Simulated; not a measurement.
# InHg: response to strain

Aim: deform InHg (zz strain of +2 %) and compute stress, forces and field gradients with LAPW, PAW and all-electron datasets made for the crystal.

Program: an electronic-structure code. Level of theory: DFT PBEsol, scalar-relativistic. These are calculated values, not measurements.

### Step 1. Starting point

The structure is trigonal, space group R-3m (No. 166). The conventional cell has a = 3.572 Å, b = 3.572 Å, c = 13.168 Å, α = 90.00°, β = 90.00°, γ = 120.00°. In (site symmetry -3m) is surrounded by 6 Hg at 3.01 Å. Hg (site symmetry -3m) has 6 In at 3.01 Å as nearest neighbours.

As a file:

```cif
data_structure
_symmetry_space_group_name_H-M 'R-3m:H'
_symmetry_Int_Tables_number 166
_cell_length_a 3.5720
_cell_length_b 3.5720
_cell_length_c 13.1680
_cell_angle_alpha 90.000
_cell_angle_beta 90.000
_cell_angle_gamma 120.000
_cell_volume 145.50
loop_
_atom_site_label
_atom_site_type_symbol
_atom_site_symmetry_multiplicity
_atom_site_Wyckoff_symbol
_atom_site_fract_x
_atom_site_fract_y
_atom_site_fract_z
_atom_site_occupancy
In1 In 3 b 0.66667 0.33333 0.83333 1
Hg1 Hg 3 a 0.00000 0.00000 0.00000 1
```

The file gives the conventional cell by its symmetry; the runs use the cell typed in the input.

Atoms are numbered in the order of the input: In1, Hg2.

### Step 2. After the deformation

Space group R-3m before, R-3m after.

### Step 3. Full-potential LAPW

File input.yaml:

```yaml
crystal:
  lattice:
    - [1.7860015713, 1.031148488, 4.4771166]
    - [-1.7860015713, 1.031148488, 4.4771166]
    - [0.0, -2.062296976, 4.4771166]
  atoms:
    - { symbol: In, position: [0.5, 0.5, 0.5] }
    - { symbol: Hg, position: [0.0, 0.0, 0.0] }
kpoints:
  mp_grid: { grid: [11, 11, 11] }
  band_path:
    path:
      - [0.0, 0.0, 0.0]
      - [0.5, 0.5, 0.5]
      - [0.797969906, 0.202030094, 0.5]
      - [0.5, -0.202030094, 0.202030094]
      - [0.5, 0.0, 0.0]
      - [0.0, 0.0, 0.0]
      - [0.351015047, -0.351015047, 0.0]
      - [0.648984953, 0.0, 0.351015047]
      - [0.5, 0.0, 0.5]
    npoints: 5
scf:
  occupations: { method: fermi_dirac, width: 0.05 }
hamiltonian:
  xc: pbesol
  pseudopotentials: { kind: all_electron, lapw: { basis_error: 0.001 } }
output:
  forces: true
  stress: true
  eigenvalues: true
```

Started as:

```
> dft run input.yaml --threads 1 --pin off --max-ram 3072MiB --backend cpu --events-out ev --progress --plain --runs-dir out
```

Output, shortened:

```text
LAPW: plane waves up to 7.519 Å⁻¹, error target 1.0e-3 eV per atom; small_component_spin mean_spin; In in spheres of 1.510 Å, 21 of its electrons in bands, Dirac shells []; Hg in spheres of 1.534 Å, 34 of its electrons in bands, Dirac shells []
[...]
Pseudopotentials: kind: all_electron
Pseudopotential: In, LAPW, valence charge 21, Koelling and Harmon's equation, gaussian nucleus
Pseudopotential: Hg, LAPW, valence charge 34, Koelling and Harmon's equation, gaussian nucleus
Functional definition: PBEsol
[...]
Crystal: 2 atoms, lattice volume = 49.471 Å³
Basis set: ecut = 215.37074523363248 eV, 359 PW (Γ), FFT grids on a1−a3, a2−a3, a3, exchange–correlation at level 2
Bands: 33, of which v1, the nominal top of the filled ones, is band 28 counted from 1 (27 counted from 0)
Symmetry: 12 space group operations
Space group: R-3m (ITA 166), of the structure as read, at distance tolerance 3.7e-5 Å
k-points: 146 of 1331
[...]
SCF iter   1: F=—  HF=-693658.234626 eV  |F-HF|=—  |Δ(HF+E_count)|=         —  Δρ=1.31e-2  dr2=1.30e-1  ethr=2.36e-4  ⟨swp⟩=3.0  Hψ=30366  notcnv=0
[...]
SCF iter   8: F=-693658.056157 eV  HF=-693658.056157 eV  |F-HF|=2.44e-9  |Δ(HF+E_count)|=   9.23e-8  Δρ=3.81e-6  dr2=6.08e-9  ethr=2.76e-10  ⟨swp⟩=2.5  Hψ=13906  notcnv=0
[...]
NSCF: frozen V_eff on 41 k-points
SCF converged after 8 iterations
Free energy (F): -693658.056157 eV
[...]
E sigma→0 (E₀):  -693658.052163 eV
Entropy (-TS):   -0.007989 eV (-3.995 meV/atom)
Fermi energy:    15.701068 eV
[...]
--- Forces (eV/Å), atoms counted from 1 ---
  atom   1  In     0.00000000     0.00000000     0.00000000
  atom   2  Hg     0.00000000     0.00000000     0.00000000
[...]
--- Stress (GPa, compression-positive) ---
       -0.022944       0.000000       0.000000
        0.000000      -0.022944       0.000000
        0.000000       0.000000      -1.244420
  P = ⅓ Tr σ = -0.4301 GPa (-4.301 kbar)
--- Band table (eV; the first three rows and the last of 146) ---
[...]
```

It took 51 s on 1 thread of Arm Neoverse V2, shared host; peak memory 0.65 GiB.

Result: pressure -0.43 GPa; no gap.

### Step 4. PAW on the default files

File input.yaml:

```yaml
crystal:
  lattice:
    - [1.7860015713, 1.031148488, 4.4771166]
    - [-1.7860015713, 1.031148488, 4.4771166]
    - [0.0, -2.062296976, 4.4771166]
  atoms:
    - { symbol: In, position: [0.5, 0.5, 0.5] }
    - { symbol: Hg, position: [0.0, 0.0, 0.0] }
kpoints:
  mp_grid: { grid: [11, 11, 11] }
scf:
  occupations: { method: fermi_dirac, width: 0.05 }
hamiltonian:
  xc: pbesol
  pseudopotentials: { kind: paw }
output:
  forces: true
  stress: true
  eigenvalues: true
  efg: { contact_densities: true }
```

Started as:

```
> dft run input.yaml --threads 1 --pin off --max-ram 3072MiB --backend cpu --events-out ev --progress --plain --runs-dir out
```

Output, shortened:

```text
In, Hg: output.efg is read without spin–orbit coupling, which moves field gradients at and beside such atoms by some per cent and up to a factor of two; PAW files take it under magnetization.noncollinear and magnetization.spin_orbit
[...]
Pseudopotentials: kind: paw
Pseudopotential: In, paw, valence charge 13, recommended cutoff 420 eV (normal)
Pseudopotential: Hg, paw, valence charge 20, recommended cutoff 420 eV (normal)
Functional definition: PBEsol
[...]
Crystal: 2 atoms, lattice volume = 49.471 Å³
Basis set: ecut = 420 eV, 975 PW (Γ), exchange–correlation on 72×72×72 points (8 copies of the dense FFT grid, shifted against one another)
Bands: 21, of which v1, the nominal top of the filled ones, is band 17 counted from 1 (16 counted from 0)
Symmetry: 12 space group operations
Space group: R-3m (ITA 166), of the structure as read, at distance tolerance 3.7e-5 Å
k-points: 146 of 1331
[...]
Free energy (F): -19193.486847 eV
[...]
E sigma→0 (E₀):  -19193.482852 eV
Entropy (-TS):   -0.007990 eV (-3.995 meV/atom)
Fermi energy:    12.465675 eV
[...]
--- Forces (eV/Å), atoms counted from 1 ---
  atom   1  In     0.00000000     0.00000000    -0.00000000
  atom   2  Hg     0.00000000     0.00000000    -0.00000000
[...]
--- Stress (GPa, compression-positive) ---
       -0.029134       0.000000       0.000000
        0.000000      -0.029134       0.000000
        0.000000       0.000000      -1.255310
  P = ⅓ Tr σ = -0.4379 GPa (-4.379 kbar)
--- PAW observables at the nuclei: V_zz in 10²¹ V/m², potentials from the cell's mean, atoms counted from 1 ---
  atom   1  In V_zz =    -5.409197   η = 0.0000   by run symmetry: allowed
            electrostatic potential = -7942.388411 V   contact ρ = 1131417.739202 e/Å³
  atom   2  Hg V_zz =   -14.075725   η = 0.0000   by run symmetry: allowed
            electrostatic potential = -16793.225512 V   contact ρ = 14111896.647262 e/Å³
--- Band table (eV; the first three rows and the last of 146) ---
[... band rows left out ...]
[...]
```

Wall time 9.5 s (1 thread of Arm Neoverse V2, shared host); peak memory 0.48 GiB.

This run gives: pressure -0.44 GPa; no gap; Vzz In1 -5.41 (η = 0.00), Hg2 -14.08 (η = 0.00) (10²¹ V/m²).

### Step 5. Datasets made for this crystal

Changes to input.yaml since step 4:

```diff
@@ -14,3 +14,3 @@
   xc: pbesol
-  pseudopotentials: { kind: paw }
+  pseudopotentials: { kind: all_electron, datasets: crystal }
 output:
```

Started as:

```
> dft run input.yaml --threads 1 --pin off --max-ram 3072MiB --backend cpu --events-out ev --progress --plain --runs-dir out
```

Output, shortened:

```text
[...]
In, Hg: output.efg is read without spin–orbit coupling, which moves field gradients at and beside such atoms by some per cent and up to a factor of two; PAW files take it under magnetization.noncollinear and magnetization.spin_orbit
[...]
Pseudopotentials: kind: all_electron
Pseudopotential: In, paw, valence charge 13, recommended cutoff 260 eV (normal), Koelling and Harmon's equation, gaussian nucleus
Pseudopotential: Hg, paw, valence charge 12, recommended cutoff 260 eV (normal), Koelling and Harmon's equation, gaussian nucleus
Functional definition: PBEsol
[...]
Crystal: 2 atoms, lattice volume = 49.471 Å³
Basis set: ecut = 260 eV, 485 PW (Γ), exchange–correlation on 54×54×54 points (8 copies of the dense FFT grid, shifted against one another)
Bands: 17, of which v1, the nominal top of the filled ones, is band 13 counted from 1 (12 counted from 0)
[...]
--- Forces (eV/Å), atoms counted from 1 ---
  atom   1  In     0.00000000     0.00000000    -0.00000000
  atom   2  Hg     0.00000000     0.00000000     0.00000000
[...]
--- Stress (GPa, compression-positive) ---
       -0.024529       0.000000       0.000000
        0.000000      -0.024529       0.000000
        0.000000       0.000000      -1.245302
  P = ⅓ Tr σ = -0.4315 GPa (-4.315 kbar)
--- PAW observables at the nuclei: V_zz in 10²¹ V/m², potentials from the cell's mean, atoms counted from 1 ---
  atom   1  In V_zz =    -5.440636   η = 0.0000   by run symmetry: allowed
            electrostatic potential = -7940.462134 V   contact ρ = 1131347.825725 e/Å³
  atom   2  Hg V_zz =   -13.947393   η = 0.0000   by run symmetry: allowed
            electrostatic potential = -16790.147422 V   contact ρ = 14102923.066047 e/Å³
--- Band table (eV; the first three rows and the last of 146) ---
  k-point 0: bands = ["1.1011", "1.1225", "1.1225", "1.2131", "1.2131", "6.1006", "8.2327", "8.5872", "8.5872", "8.8114", "8.8114", "14.4779", "15.7899", "22.2948", "22.2948"]
[...]
```

Run time: 20 s. Hardware: 1 thread of Arm Neoverse V2, shared host; peak memory 0.6 GiB.

Read from it: pressure -0.43 GPa; no gap; Vzz In1 -5.44 (η = 0.00), Hg2 -13.95 (η = 0.00) (10²¹ V/m²).

### Step 6. Stress and forces compared

Stress (GPa, compression positive):

| method | xx | yy | zz | yz | xz | xy |
| --- | --- | --- | --- | --- | --- | --- |
| LAPW | -0.02 | -0.02 | -1.24 | 0.00 | 0.00 | 0.00 |
| PAW | -0.03 | -0.03 | -1.26 | 0.00 | 0.00 | 0.00 |
| crystal datasets | -0.02 | -0.02 | -1.25 | 0.00 | 0.00 | 0.00 |

| method | pressure (GPa) | Vzz In1 (10²¹ V/m²) | Vzz Hg2 (10²¹ V/m²) | SCF cycles, all passes |
| --- | --- | --- | --- | --- |
| LAPW | -0.43 | – | – | 8 |
| PAW | -0.44 | -5.41 | -14.08 | 7 |
| crystal datasets | -0.43 | -5.44 | -13.95 | 9 |

### Step 7. Results

| quantity | value |
| --- | --- |
| pressure | LAPW -0.43, PAW -0.44, crystal datasets -0.43 GPa |
| largest shear or deviatoric stress (LAPW) | 0.81 GPa |

In words: The largest part of the stress beyond the pressure is 0.81 GPa in size, in the zz component; the atoms are carried along and not relaxed. No run of the undeformed cell stands beside it, so the pressure holds what the given cell had before the change. PAW: stress within 0.01 GPa of LAPW. Crystal datasets: stress within 0.01 GPa of LAPW. Spin-orbit coupling is left out, though the cell holds Hg; in elements this heavy it can shift bands and gaps by tenths of an eV.
